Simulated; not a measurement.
# GeH4O (triplet): correlated methods under varied settings at distance Ge1–H5 along a hydrogen transfer = 1.534 Å

Aim: run GeH4O (triplet) at one geometry under a spread of methods and options, and see what each costs and gives.

Computed with an electronic-structure code, Gaussian basis. Level: the settings change from run to run.

15 further runs of the same task are left out: 13 that didn't finish, 2 set aside as unsound or not needed.

## (1) What is computed

The geometry derives from fragments relaxed apart (PBE0/def2-TZVP) and kept rigid, so it is no stationary point. A hydrogen atom is moved between rigid fragments. No spin-orbit coupling is included. The filled d shell of Ge may be among the frozen orbitals whatever the setting's name suggests; the logs give the count.

6 atoms, charge 0, spin multiplicity 3.

Atoms are counted from 1 here; the program's logs count them from 0.

Bond lengths: Ge1–H2 1.534 Å, Ge1–H3 1.534 Å, Ge1–H4 1.534 Å, Ge1–H5 1.534 Å. Angles: H2–Ge1–H3 109.5°, H2–Ge1–H4 109.5°, H2–Ge1–H5 109.5°, H3–Ge1–H4 109.5°, H3–Ge1–H5 109.5°, H4–Ge1–H5 109.5°.

Geometry (Å):

```xyz
6
charge 0, multiplicity 3
Ge   -0.56127    0.00000    0.00000
H    -1.07272    1.44660    0.00000
H    -1.07272   -0.72330    1.25279
H    -1.07272   -0.72330   -1.25279
H     0.97307    0.00000    0.00000
O     2.68973    0.00000    0.00000
```

## (2) BCCD/6-31G

The input, in.yaml:

```yaml
crystal:
  periodic: [false, false, false]
  atoms:
    - {symbol: Ge, position_ang: [-0.561275, 0.000000, 0.000000]}
    - {symbol: H, position_ang: [-1.072725, 1.446599, 0.000000]}
    - {symbol: H, position_ang: [-1.072725, -0.723300, 1.252792]}
    - {symbol: H, position_ang: [-1.072725, -0.723299, -1.252792]}
    - {symbol: H, position_ang: [0.973074, 0.000000, 0.000000]}
    - {symbol: O, position_ang: [2.689725, 0.000000, 0.000000]}
basis:
  gaussian: {orbitals: 6-31G, point_charges: [{charge: -0.50, position_ang: [5.668, -0.235, -0.429]}]}
magnetization: {spin_polarized: true, initial_magnetization: 2}
hamiltonian: {xc: {name: B3LYP}}
correlation: {method: bccd, electrons: outside_noble_gas}
```

On the command line:

```bash
> dft run in.yaml --threads 1 --pin off --events-out ev --progress --plain --max-ram 2393MiB
```

The program printed, cut to the lines that bear on the results:

```text
Functional definition: B3LYP
  name "B3LYP"
  cite "Stephens, Devlin, Chabalowski & Frisch, J. Phys. Chem. 98, 11623 (1994) doi:10.1021/j100096a001"
  cite "Becke, Phys. Rev. A 38, 3098 (1988) doi:10.1103/PhysRevA.38.3098"
  cite "Lee, Yang & Parr, Phys. Rev. B 37, 785 (1988) doi:10.1103/PhysRevB.37.785"
  cite "Vosko, Wilk & Nusair, Can. J. Phys. 58, 1200 (1980) doi:10.1139/p80-159"
[...]
453 factors; integrals over basis functions are off by at most 4.5e-4 eV
[...]
mean field -58616.96464613 eV, -2154.1337187395 hartree, gradient 2.0e-6 eV, S^2 2.003805; 4 other end points of the search recorded, 0 dependent functions left out
15 core orbitals not correlated: weight in the atoms' cores, before any rotation towards them, 0.997 or more for the frozen orbitals, at most 0.001 for the correlated occupied ones
reference -58560.57400409 eV, -2152.0614008676 hartree; 8, 6 occupied and 23, 25 virtual orbitals, 453 factors
second order -3.39568302 eV of doubles, -0.31823433 eV of singles
cycle   1  -4.19077676 eV  change   -4.8e-1 eV  update   5.5e-2
[...]
cycle  10  -4.43893970 eV  change    5.9e-6 eV  update   1.5e-5
Total energy: -58565.01294379 eV, -2152.2245288927 hartree
```

It took 14 s on 1 thread of Intel Xeon Platinum 8375C at 2.90GHz, shared host.

From the report: ⟨S²⟩ of the determinant 2.004 (pure triplet: 2.00); correlation -4.4389 eV; largest double amplitude 0.05.

## (3) MP2 on UHF/6-31G

in.yaml: that of step 2 with these lines changed.

```diff
@@ -10,5 +10,5 @@
 basis:
-  gaussian: {orbitals: 6-31G, point_charges: [{charge: -0.50, position_ang: [5.668, -0.235, -0.429]}]}
+  gaussian: {orbitals: 6-31G}
 magnetization: {spin_polarized: true, initial_magnetization: 2}
-hamiltonian: {xc: {name: B3LYP}}
-correlation: {method: bccd, electrons: outside_noble_gas}
+correlation: {method: mp2, electrons: valence}
+output: {forces: true}
```

Launched as before.

The program printed, cut to the lines that bear on the results:

```text
Functional definition: HF
  name "HF"
  cite "Fock, Z. Phys. 61, 126 (1930) doi:10.1007/BF01340294"
  parent pbe
[...]
453 factors; integrals over basis functions are off by at most 4.5e-4 eV
[...]
mean field -58561.10782444 eV, -2152.0810184036 hartree, gradient 3.6e-11 eV, S^2 2.008346; 9 other end points of the search recorded, 0 dependent functions left out
10 core orbitals not correlated: weight in the atoms' cores, before any rotation towards them, 1.000 or more for the frozen orbitals, at most 0.000 for the correlated occupied ones
reference -58561.10782444 eV, -2152.0810184036 hartree; 13, 11 occupied and 23, 25 virtual orbitals, 453 factors
second order -7.42788304 eV of doubles, -0.00000000 eV of singles
[...]
Total energy: -58568.53570748 eV, -2152.3539880706 hartree
Atom 0 at    -0.561275     0.000000     0.000000 Å, force    -0.266195    -0.012732    -0.000478 eV/Å
Atom 1 at    -1.072725     1.446599     0.000000 Å, force    -0.032196     0.114146     0.000179 eV/Å
Atom 2 at    -1.072725    -0.723300     1.252792 Å, force    -0.034513    -0.051995     0.098492 eV/Å
Atom 3 at    -1.072725    -0.723299    -1.252792 Å, force    -0.034615    -0.052087    -0.098294 eV/Å
Atom 4 at     0.973074     0.000000     0.000000 Å, force    -0.498188     0.000057     0.000002 eV/Å
Atom 5 at     2.689725     0.000000     0.000000 Å, force     0.865707     0.002610     0.000098 eV/Å
Dipole moment:    -0.060752     0.000152     0.000006 e Å
```

Wall time 8.5 s (1 thread of Intel Xeon Platinum 8375C at 2.90GHz, shared host).

From the report: ⟨S²⟩ of the determinant 2.008 (pure triplet: 2.00).

## (4) MRCISD+Q(relaxed)(12,8)/STO-3G

in.yaml: that of step 3 with these lines changed.

```diff
@@ -10,5 +10,4 @@
 basis:
-  gaussian: {orbitals: 6-31G}
-magnetization: {spin_polarized: true, initial_magnetization: 2}
-correlation: {method: mp2, electrons: valence}
-output: {forces: true}
+  gaussian: {orbitals: STO-3G, point_charges: [{charge: 0.50, position_ang: [5.595, 0.176, 0.214]}]}
+magnetization: {spin_polarized: false, initial_magnetization: 2}
+correlation: {method: fic_mrcisd_q_relaxed, electrons: outside_noble_gas, active_space: {window: {electrons: 12, orbitals: 8}, states: [{multiplicity: 3, weights: [1, 0.5]}], root: 0}}
```

Same command.

The program printed, cut to the lines that bear on the results:

```text
Functional definition: HF
  name "HF"
  cite "Fock, Z. Phys. 61, 126 (1930) doi:10.1007/BF01340294"
  parent pbe
[...]
363 factors; integrals over basis functions are off by at most 4.9e-8 eV
[...]
mean field -57902.16872930 eV, -2127.8654533023 hartree, gradient 2.2e-6 eV, S^2 2.000000; 9 other end points of the search recorded, 0 dependent functions left out
reference -57902.16872930 eV, -2127.8654533023 hartree; 23, 21 occupied and 4, 6 virtual orbitals, 363 factors
state -57902.58553816 eV, -2127.8807707453 hartree
state -57902.58450813 eV, -2127.8807328924 hartree
contracted CI cycle   1: correlation 0.00000000 eV, 0.0000000000 hartree, residual 6.95e0 eV
contracted CI cycle   2: correlation -1.30024618 eV, -0.0477831657 hartree, residual 1.37e0 eV
contracted CI cycle   3: correlation -1.34213250 eV, -0.0493224596 hartree, residual 2.57e-1 eV
contracted CI cycle   4: correlation -1.34374805 eV, -0.0493818298 hartree, residual 6.84e-2 eV
[...]
contracted CI cycle   3: correlation -1.34221895 eV, -0.0493256366 hartree, residual 2.57e-1 eV
contracted CI cycle   4: correlation -1.34383568 eV, -0.0493850503 hartree, residual 6.84e-2 eV
contracted CI cycle   5: correlation -1.34395922 eV, -0.0493895905 hartree, residual 2.38e-2 eV
contracted CI cycle   6: correlation -1.34397410 eV, -0.0493901372 hartree, residual 8.55e-3 eV
contracted CI cycle   7: correlation -1.34397591 eV, -0.0493902037 hartree, residual 1.98e-3 eV
contracted CI cycle   8: correlation -1.34397600 eV, -0.0493902070 hartree, residual 4.48e-4 eV
state -57902.58454564 eV, -2127.8807342707 hartree; corrected -57903.98077689 eV, -2127.9320448227 hartree
state -57902.58553816 eV, -2127.8807707453 hartree; corrected -57903.98167230 eV, -2127.9320777286 hartree
state -57902.58450813 eV, -2127.8807328924 hartree; corrected -57903.98076502 eV, -2127.9320443865 hartree
WARN: 1 active orbitals are nearly empty or full. The corrections depend on them more than the energy does, and are more stable in an active space without them
Total energy: -57903.98167230 eV, -2127.9320777286 hartree
```

Run time: 13 s. Hardware: 1 thread of Intel Xeon Platinum 8375C at 2.90GHz, shared host; peak memory 0.27 GiB.

From the report: 784 determinants; active occupations (of the averaged states) 2.00, 2.00, 2.00, 1.98, 1.67, 1.33, 1.00, 0.02. The report marks this result as in doubt.

## (5) The runs in one table

 † marks a result that the program doubts.

```tsv
level	correlated	functions	energy (eV)	time
BCCD/6-31G (beside a point charge, on B3LYP orbitals)	outside noble gas	46	-58565.0129	14 s
MP2 on UHF/6-31G	valence	46	-58568.5357	8.5 s
MRCISD+Q(relaxed)(12,8)/STO-3G (lowest root of an average, beside a point charge) †	outside noble gas	27	-57903.9817	13 s
```

## (6) Results

| quantity | value |
| --- | --- |
| runs | 3 |
| quickest | MP2 on UHF/6-31G, 8.5 s |
| slowest | BCCD/6-31G (beside a point charge, on B3LYP orbitals), 14 s |

**Reading.** Total energies in different bases, with other cores or another treatment of relativity can't be set against each other. The times lie within a factor of two.
